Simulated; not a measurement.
# H2BrO (doublet): from Hartree-Fock to the top rungs at distance Br1–H2 along a hydrogen transfer = 1.631 Å, cc-pVDZ

Aim: climb from Hartree-Fock through coupled cluster and multireference methods for H2BrO (doublet) at one geometry and basis, and see what each rung misses.

The runs use an electronic-structure code, Gaussian basis; cc-pVDZ, core rule «outside noble gas», up to 15 orbitals frozen.

To be run: UHF; CCSD(T) on ROHF; CCSD(T) on UHF; BCCD(T) on ROHF; CISD; CCSDT(Q) on ROHF; CCSDT(Q) on UHF; CASSCF and MRCISD+Q, 3 electrons in 3 orbitals; CASSCF and NEVPT2, 3 electrons in 3 orbitals; CASSCF and MRCISD+Q, 15 electrons in 10 orbitals; CASSCF and NEVPT2, 15 electrons in 10 orbitals.

9 further runs of the same task are left out: 2 for a mislabelled method, 2 for a known fault of the program, 3 that didn't finish, 2 set aside as unsound or not needed.

## 1. What is computed

The geometry derives from fragments relaxed apart (PBE0/def2-TZVP) and kept rigid, so it is no stationary point. A hydrogen atom is moved between rigid fragments. No spin-orbit coupling is included. The filled d shell of Br may be among the frozen orbitals whatever the setting's name suggests; the logs give the count.

4 atoms, charge 0, spin multiplicity 2.

Atoms are counted from 1 here; the program's logs count them from 0.

Bond lengths: Br1–H2 1.631 Å, H2–O3 1.148 Å, O3–H4 0.973 Å. Angles: Br1–H2–O3 180.0°, H2–O3–H4 105.0°.

Coordinates:

```
Br   -1.86021    0.23499    0.00000
H    -0.22922    0.23499    0.00000
O     0.91878    0.23499    0.00000
H     1.17064   -0.70496    0.00000
```

In the tables R marks a restricted open-shell determinant and U an unrestricted one; 'pair' is the active space of 3 electrons in 3 orbitals; 'valence' is the active space of 15 electrons in 10 orbitals; energies count from the table's Hartree-Fock row.

## 2. UHF

Input file in.yaml:

```yaml
crystal:
  periodic: [false, false, false]
  atoms:
    - {symbol: Br, position_ang: [-1.860215, 0.234988, 0.000000]}
    - {symbol: H, position_ang: [-0.229215, 0.234988, 0.000000]}
    - {symbol: O, position_ang: [0.918785, 0.234988, 0.000000]}
    - {symbol: H, position_ang: [1.170644, -0.704963, 0.000000]}
basis:
  gaussian: {orbitals: cc-pVDZ}
magnetization: {spin_polarized: true, initial_magnetization: 1}
hamiltonian: {xc: hf}
output: {orbitals: {seedname: orbitals}}
```

The run is started by

```
dft run in.yaml --threads 1 --pin off --events-out ev --progress --plain --max-ram 2393MiB
```

The program printed:

```text
Functional definition: HF
  name "HF"
  cite "Fock, Z. Phys. 61, 126 (1930) doi:10.1007/BF01340294"
  parent pbe
  exchange = exact_x
  correlation = 0
533 factors; integrals over basis functions are off by at most 1.4e-3 eV
mean field evaluation 1: about -72061.5900 eV, gradient 2.6e1 eV
mean field evaluation 2: about -72061.6002 eV, gradient 2.6e1 eV
mean field evaluation 4: about -72064.3263 eV, gradient 2.1e0 eV
mean field evaluation 8: about -72064.4372 eV, gradient 1.4e-1 eV
mean field evaluation 16: about -72064.4403 eV, gradient 7.4e-1 eV
mean field evaluation 32: about -72063.0734 eV, gradient 1.3e1 eV
mean field evaluation 64: about -72064.9838 eV, gradient 3.7e-1 eV
mean field evaluation 96: about -72064.6572 eV, gradient 2.7e-1 eV
mean field evaluation 128: about -72063.1798 eV, gradient 1.8e1 eV
mean field -72065.00291437 eV, -2648.3400096896 hartree, gradient 2.5e-5 eV, S^2 0.806054; 4 other end points of the search recorded, 0 dependent functions left out
reference -72065.00291437 eV, -2648.3400096896 hartree; 23, 22 occupied and 28, 29 virtual orbitals, 533 factors
Total energy: -72065.00291437 eV, -2648.3400096896 hartree
```

It took 3.1 s on 1 thread of AMD EPYC 7R43, shared host.

From the report: ⟨S²⟩ of the determinant 0.806 (pure doublet: 0.75).

## 3. CCSD(T) on ROHF

Edit in.yaml of step 2 so:

```diff
@@ -9,4 +9,3 @@
   gaussian: {orbitals: cc-pVDZ}
-magnetization: {spin_polarized: true, initial_magnetization: 1}
-hamiltonian: {xc: hf}
-output: {orbitals: {seedname: orbitals}}
+magnetization: {spin_polarized: false, initial_magnetization: 1}
+correlation: {method: ccsd_t, electrons: outside_noble_gas}
```

Launched as before.

The program printed (excerpt; [...] marks lines left out):

```text
Functional definition: HF
  name "HF"
  cite "Fock, Z. Phys. 61, 126 (1930) doi:10.1007/BF01340294"
  parent pbe
[...]
533 factors; integrals over basis functions are off by at most 1.4e-3 eV
[...]
mean field -72064.60524288 eV, -2648.3253955321 hartree, gradient 1.9e-6 eV, S^2 0.750000; 14 other end points of the search recorded, 0 dependent functions left out
[...]
determinant -72064.60524288 eV, -2648.3253955321 hartree, with singles and doubles -72074.03637026 eV, -2648.6719830706 hartree
determinant -72064.53870571 eV, -2648.3229503359 hartree, with singles and doubles -72073.15234542 eV, -2648.6394957571 hartree
determinant -72064.33854421 eV, -2648.3155945367 hartree, with singles and doubles -72073.51055539 eV, -2648.6526597304 hartree
determinant -72064.29776544 eV, -2648.3140959444 hartree, with singles and doubles -72073.41181326 eV, -2648.6490310241 hartree
determinant -72064.60524288 eV, -2648.3253955321 hartree, with singles and doubles -72074.03612011 eV, -2648.6719738776 hartree
determinant -72064.33854421 eV, -2648.3155945367 hartree, with singles and doubles -72073.54893076 eV, -2648.6540699993 hartree
15 core orbitals not correlated: weight in the atoms' cores, before any rotation towards them, 1.000 or more for the frozen orbitals, at most 0.000 for the correlated occupied ones
reference -72064.60524288 eV, -2648.3253955321 hartree; 8, 7 occupied and 28, 29 virtual orbitals, 533 factors
second order -8.76037981 eV of doubles, -0.16435399 eV of singles
cycle   1  -9.43087448 eV  change    2.7e-6 eV  update   2.1e-6
perturbative correction -0.18665741 eV, -0.0068595334 hartree
Total energy: -72074.22277478 eV, -2648.6788333102 hartree
```

Wall time 14 s (1 thread of AMD EPYC 7R43, shared host).

From the report: correlation -9.6175 eV; T1 0.021; largest double amplitude 0.06.

## 4. CCSD(T) on UHF

Edit in.yaml of step 3 so:

```diff
@@ -9,3 +9,3 @@
   gaussian: {orbitals: cc-pVDZ}
-magnetization: {spin_polarized: false, initial_magnetization: 1}
+magnetization: {spin_polarized: true, initial_magnetization: 1}
 correlation: {method: ccsd_t, electrons: outside_noble_gas}
```

The command is unchanged.

The program printed (excerpt; [...] marks lines left out):

```text
Functional definition: HF
  name "HF"
  cite "Fock, Z. Phys. 61, 126 (1930) doi:10.1007/BF01340294"
  parent pbe
[...]
533 factors; integrals over basis functions are off by at most 1.4e-3 eV
[...]
mean field -72065.00291437 eV, -2648.3400096896 hartree, gradient 2.4e-6 eV, S^2 0.806054; 14 other end points of the search recorded, 0 dependent functions left out
determinant -72065.00291437 eV, -2648.3400096896 hartree, with singles and doubles -72074.04886384 eV, -2648.6724422010 hartree
determinant -72064.65851131 eV, -2648.3273531108 hartree, with singles and doubles -72073.15404690 eV, -2648.6395582852 hartree
determinant -72064.43765798 eV, -2648.3192369006 hartree, with singles and doubles -72073.51280676 eV, -2648.6527424669 hartree
determinant -72064.39648268 eV, -2648.3177237361 hartree, with singles and doubles -72073.41776098 eV, -2648.6492495989 hartree
determinant -72065.00291437 eV, -2648.3400096896 hartree, with singles and doubles -72074.05028403 eV, -2648.6724943922 hartree
determinant -72064.43765798 eV, -2648.3192369006 hartree, with singles and doubles -72073.55097186 eV, -2648.6541450084 hartree
15 core orbitals not correlated: weight in the atoms' cores, before any rotation towards them, 1.000 or more for the frozen orbitals, at most 0.000 for the correlated occupied ones
reference -72065.00291437 eV, -2648.3400096896 hartree; 8, 7 occupied and 28, 29 virtual orbitals, 533 factors
second order -8.31989462 eV of doubles, -0.00000000 eV of singles
cycle   1  -9.04736722 eV  change    2.4e-6 eV  update   3.4e-6
perturbative correction -0.17214073 eV, -0.0063260552 hartree
Total energy: -72074.22242232 eV, -2648.6788203576 hartree
```

Wall time 8.5 s (1 thread of AMD EPYC 7R43, shared host).

From the report: ⟨S²⟩ of the determinant 0.806 (pure doublet: 0.75); correlation -9.2195 eV; T1 0.018; largest double amplitude 0.06.

## 5. BCCD(T) on ROHF

Edit in.yaml of step 4 so:

```diff
@@ -9,3 +9,3 @@
   gaussian: {orbitals: cc-pVDZ}
-magnetization: {spin_polarized: true, initial_magnetization: 1}
-correlation: {method: ccsd_t, electrons: outside_noble_gas}
+magnetization: {spin_polarized: false, initial_magnetization: 1}
+correlation: {method: bccd_t, electrons: outside_noble_gas}
```

The command is unchanged.

The program printed (excerpt; [...] marks lines left out):

```text
Functional definition: HF
  name "HF"
  cite "Fock, Z. Phys. 61, 126 (1930) doi:10.1007/BF01340294"
  parent pbe
[...]
533 factors; integrals over basis functions are off by at most 1.4e-3 eV
[...]
mean field -72064.60524288 eV, -2648.3253955321 hartree, gradient 1.9e-6 eV, S^2 0.750000; 14 other end points of the search recorded, 0 dependent functions left out
[...]
determinant -72064.60524288 eV, -2648.3253955321 hartree, with singles and doubles -72074.03637026 eV, -2648.6719830706 hartree
determinant -72064.53870571 eV, -2648.3229503359 hartree, with singles and doubles -72073.15234542 eV, -2648.6394957571 hartree
determinant -72064.33854421 eV, -2648.3155945367 hartree, with singles and doubles -72073.51055539 eV, -2648.6526597304 hartree
determinant -72064.29776544 eV, -2648.3140959444 hartree, with singles and doubles -72073.41181326 eV, -2648.6490310241 hartree
determinant -72064.60524288 eV, -2648.3253955321 hartree, with singles and doubles -72074.03612011 eV, -2648.6719738776 hartree
determinant -72064.33854421 eV, -2648.3155945367 hartree, with singles and doubles -72073.54893076 eV, -2648.6540699993 hartree
15 core orbitals not correlated: weight in the atoms' cores, before any rotation towards them, 1.000 or more for the frozen orbitals, at most 0.000 for the correlated occupied ones
reference -72064.60524288 eV, -2648.3253955321 hartree; 8, 7 occupied and 28, 29 virtual orbitals, 533 factors
second order -8.76037981 eV of doubles, -0.16435399 eV of singles
cycle   1  -9.43318924 eV  change   -2.3e-3 eV  update   7.6e-3
[...]
cycle  12  -9.43075218 eV  change    6.8e-6 eV  update   1.8e-5
perturbative correction -0.18658933 eV, -0.0068570314 hartree
Total energy: -72074.22258439 eV, -2648.6788263136 hartree
```

Wall time 10 s (1 thread of AMD EPYC 7R43, shared host).

From the report: correlation -9.6173 eV; largest double amplitude 0.06.

## 6. CISD

Edit in.yaml of step 5 so:

```diff
@@ -10,2 +10,2 @@
 magnetization: {spin_polarized: false, initial_magnetization: 1}
-correlation: {method: bccd_t, electrons: outside_noble_gas}
+correlation: {active_space: {ras: {orbitals: [7, 1, 28], electrons: 15, max_holes: 2, max_particles: 2}, fixed_orbitals: true}}
```

Launched as before.

The program printed (excerpt; [...] marks lines left out):

```text
Functional definition: HF
  name "HF"
  cite "Fock, Z. Phys. 61, 126 (1930) doi:10.1007/BF01340294"
  parent pbe
[...]
533 factors; integrals over basis functions are off by at most 1.4e-3 eV
[...]
mean field -72064.60524288 eV, -2648.3253955321 hartree, gradient 1.9e-6 eV, S^2 0.750000; 12 other end points of the search recorded, 0 dependent functions left out
reference -72064.60524288 eV, -2648.3253955321 hartree; 23, 22 occupied and 28, 29 virtual orbitals, 533 factors
state -72073.24215726 eV, -2648.6427962813 hartree
Total energy: -72073.24215726 eV, -2648.6427962813 hartree
```

Wall time 7 s (1 thread of AMD EPYC 7R43, shared host).

From the report: 51,462 determinants.

## 7. CCSDT(Q) on ROHF

Edit in.yaml of step 6 so:

```diff
@@ -10,2 +10,2 @@
 magnetization: {spin_polarized: false, initial_magnetization: 1}
-correlation: {active_space: {ras: {orbitals: [7, 1, 28], electrons: 15, max_holes: 2, max_particles: 2}, fixed_orbitals: true}}
+correlation: {method: ccsdt_q, electrons: outside_noble_gas}
```

The command is unchanged.

The program printed (excerpt; [...] marks lines left out):

```text
Functional definition: HF
  name "HF"
  cite "Fock, Z. Phys. 61, 126 (1930) doi:10.1007/BF01340294"
  parent pbe
[...]
918 factors; integrals over basis functions are off by at most 1.8e-7 eV
[...]
mean field -72064.60530163 eV, -2648.3253976911 hartree, gradient 1.9e-6 eV, S^2 0.750000; 14 other end points of the search recorded, 0 dependent functions left out
[...]
determinant -72064.60530163 eV, -2648.3253976911 hartree, with singles and doubles -72074.03643271 eV, -2648.6719853654 hartree
determinant -72064.53875441 eV, -2648.3229521258 hartree, with singles and doubles -72073.15239905 eV, -2648.6394977276 hartree
determinant -72064.33859706 eV, -2648.3155964789 hartree, with singles and doubles -72073.51061160 eV, -2648.6526617960 hartree
determinant -72064.29781838 eV, -2648.3140978901 hartree, with singles and doubles -72073.41186901 eV, -2648.6490330730 hartree
determinant -72064.60530163 eV, -2648.3253976911 hartree, with singles and doubles -72074.03618234 eV, -2648.6719761645 hartree
determinant -72064.33859706 eV, -2648.3155964789 hartree, with singles and doubles -72073.54898591 eV, -2648.6540720260 hartree
[...]
15 core orbitals not correlated: weight in the atoms' cores, before any rotation towards them, 1.000 or more for the frozen orbitals, at most 0.000 for the correlated occupied ones
reference -72064.60530163 eV, -2648.3253976911 hartree; 8, 7 occupied and 28, 29 virtual orbitals, 918 factors
second order -8.76040504 eV of doubles, -0.16435455 eV of singles
cycle   1  -9.16187256 eV  change   -2.3e-1 eV  update   7.0e-2
[...]
cycle  19  -9.63013320 eV  change   -1.6e-6 eV  update   1.4e-6
perturbative correction -0.02474870 eV, -0.0009094981 hartree
Total energy: -72074.26018354 eV, -2648.6802080568 hartree
```

Run time: 55 s. Hardware: 1 thread of AMD EPYC 7R43, shared host; peak memory 0.78 GiB.

From the report: correlation -9.6549 eV; T1 0.021; largest double amplitude 0.07.

## 8. CCSDT(Q) on UHF

Edit in.yaml of step 7 so:

```diff
@@ -9,3 +9,3 @@
   gaussian: {orbitals: cc-pVDZ}
-magnetization: {spin_polarized: false, initial_magnetization: 1}
+magnetization: {spin_polarized: true, initial_magnetization: 1}
 correlation: {method: ccsdt_q, electrons: outside_noble_gas}
```

Same command.

The program printed (excerpt; [...] marks lines left out):

```text
Functional definition: HF
  name "HF"
  cite "Fock, Z. Phys. 61, 126 (1930) doi:10.1007/BF01340294"
  parent pbe
[...]
918 factors; integrals over basis functions are off by at most 1.8e-7 eV
[...]
mean field -72065.00297497 eV, -2648.3400119165 hartree, gradient 1.3e-6 eV, S^2 0.806054; 14 other end points of the search recorded, 0 dependent functions left out
determinant -72065.00297497 eV, -2648.3400119165 hartree, with singles and doubles -72074.04892589 eV, -2648.6724444814 hartree
determinant -72064.65855980 eV, -2648.3273548926 hartree, with singles and doubles -72073.15409965 eV, -2648.6395602238 hartree
determinant -72064.43771105 eV, -2648.3192388509 hartree, with singles and doubles -72073.51286151 eV, -2648.6527444789 hartree
determinant -72064.39653603 eV, -2648.3177256967 hartree, with singles and doubles -72073.41781607 eV, -2648.6492516233 hartree
determinant -72065.00297497 eV, -2648.3400119165 hartree, with singles and doubles -72074.05034651 eV, -2648.6724966882 hartree
determinant -72064.43771105 eV, -2648.3192388509 hartree, with singles and doubles -72073.55102716 eV, -2648.6541470405 hartree
15 core orbitals not correlated: weight in the atoms' cores, before any rotation towards them, 1.000 or more for the frozen orbitals, at most 0.000 for the correlated occupied ones
reference -72065.00297497 eV, -2648.3400119165 hartree; 8, 7 occupied and 28, 29 virtual orbitals, 918 factors
second order -8.31991572 eV of doubles, -0.00000000 eV of singles
cycle   1  -8.73535541 eV  change   -4.2e-1 eV  update   7.2e-2
[...]
cycle  20  -9.23492740 eV  change    6.6e-7 eV  update   1.1e-6
perturbative correction -0.02298063 eV, -0.0008445225 hartree
Total energy: -72074.26088300 eV, -2648.6802337614 hartree
```

It took 48 s on 1 thread of AMD EPYC 7R43, shared host; peak memory 0.57 GiB.

From the report: ⟨S²⟩ of the determinant 0.806 (pure doublet: 0.75); correlation -9.2579 eV; T1 0.019; largest double amplitude 0.07.

## 9. CASSCF and MRCISD+Q, 3 electrons in 3 orbitals

Edit in.yaml of step 8 so:

```diff
@@ -9,3 +9,3 @@
   gaussian: {orbitals: cc-pVDZ}
-magnetization: {spin_polarized: true, initial_magnetization: 1}
-correlation: {method: ccsdt_q, electrons: outside_noble_gas}
+magnetization: {spin_polarized: false, initial_magnetization: 1}
+correlation: {method: fic_mrcisd_q, electrons: outside_noble_gas, active_space: {window: {electrons: 3, orbitals: 3}}}
```

Same command.

The program printed (excerpt; [...] marks lines left out):

```text
Functional definition: HF
  name "HF"
  cite "Fock, Z. Phys. 61, 126 (1930) doi:10.1007/BF01340294"
  parent pbe
[...]
533 factors; integrals over basis functions are off by at most 1.4e-3 eV
[...]
mean field -72064.60524288 eV, -2648.3253955321 hartree, gradient 1.9e-6 eV, S^2 0.750000; 12 other end points of the search recorded, 0 dependent functions left out
reference -72064.60524288 eV, -2648.3253955321 hartree; 23, 22 occupied and 28, 29 virtual orbitals, 533 factors
state -72065.54166462 eV, -2648.3598083961 hartree
contracted CI cycle   1: correlation 0.00000000 eV, 0.0000000000 hartree, residual 2.86e1 eV
contracted CI cycle   2: correlation -7.69105418 eV, -0.2826410279 hartree, residual 4.01e0 eV
contracted CI cycle   3: correlation -7.86702235 eV, -0.2891077390 hartree, residual 9.05e-1 eV
[...]
contracted CI cycle   4: correlation -7.41148322 eV, -0.2723669847 hartree, residual 3.53e-1 eV
contracted CI cycle   5: correlation -7.41448427 eV, -0.2724772713 hartree, residual 2.48e-1 eV
contracted CI cycle   6: correlation -7.41585304 eV, -0.2725275726 hartree, residual 1.29e-1 eV
contracted CI cycle   7: correlation -7.41611244 eV, -0.2725371054 hartree, residual 4.65e-2 eV
contracted CI cycle   8: correlation -7.41614249 eV, -0.2725382098 hartree, residual 1.64e-2 eV
contracted CI cycle   9: correlation -7.41614637 eV, -0.2725383523 hartree, residual 6.27e-3 eV
contracted CI cycle  10: correlation -7.41614690 eV, -0.2725383718 hartree, residual 2.47e-3 eV
contracted CI cycle  11: correlation -7.41614699 eV, -0.2725383751 hartree, residual 1.00e-3 eV
state -72065.14746907 eV, -2648.3453219770 hartree; corrected -72073.24846176 eV, -2648.6430279672 hartree
state -72065.54166462 eV, -2648.3598083961 hartree; corrected -72074.14480936 eV, -2648.6759681340 hartree
Total energy: -72074.14480936 eV, -2648.6759681340 hartree
```

Run time: 8.5 s. Hardware: 1 thread of AMD EPYC 7R43, shared host.

From the report: 9 determinants; active occupations 1.96, 1.00, 0.04.

## 10. CASSCF and NEVPT2, 3 electrons in 3 orbitals

Edit in.yaml of step 9 so:

```diff
@@ -10,2 +10,2 @@
 magnetization: {spin_polarized: false, initial_magnetization: 1}
-correlation: {method: fic_mrcisd_q, electrons: outside_noble_gas, active_space: {window: {electrons: 3, orbitals: 3}}}
+correlation: {method: sc_nevpt2, electrons: outside_noble_gas, active_space: {window: {electrons: 3, orbitals: 3}}}
```

The command is unchanged.

The program printed (excerpt; [...] marks lines left out):

```text
Functional definition: HF
  name "HF"
  cite "Fock, Z. Phys. 61, 126 (1930) doi:10.1007/BF01340294"
  parent pbe
[...]
533 factors; integrals over basis functions are off by at most 1.4e-3 eV
[...]
mean field -72064.60524288 eV, -2648.3253955321 hartree, gradient 1.9e-6 eV, S^2 0.750000; 12 other end points of the search recorded, 0 dependent functions left out
reference -72064.60524288 eV, -2648.3253955321 hartree; 23, 22 occupied and 28, 29 virtual orbitals, 533 factors
state -72065.54166462 eV, -2648.3598083961 hartree
state -72065.54166462 eV, -2648.3598083961 hartree; corrected -72073.47307240 eV, -2648.6512822560 hartree
state -72064.77559682 eV, -2648.3316559240 hartree
state -72064.77559682 eV, -2648.3316559240 hartree; corrected -72073.52983492 eV, -2648.6533682400 hartree
state -72064.77559682 eV, -2648.3316559240 hartree; corrected -72073.52983492 eV, -2648.6533682400 hartree
state -72065.14746907 eV, -2648.3453219770 hartree
state -72065.14746907 eV, -2648.3453219770 hartree; corrected -72072.46210982 eV, -2648.6141300665 hartree
state -72064.77559682 eV, -2648.3316559240 hartree; corrected -72073.52983492 eV, -2648.6533682400 hartree
the orbitals are reached from a further start. From the first start the search ends at -72065.54165782 eV, -2648.3598081464 hartree
WARN: the results are in doubt because another end's mean lies 0.766 eV lower, and its corrected mean 0.057 eV higher
Total energy: -72073.52983492 eV, -2648.6533682400 hartree
In doubt: another end's mean lies 0.766 eV lower, and its corrected mean 0.057 eV higher
```

It took 8 s on 1 thread of AMD EPYC 7R43, shared host.

From the report: 4 determinants; active occupations 1.99, 1.00, 0.01. Mind the lines of doubt at the end of the log.

[end of part 1 of 2]
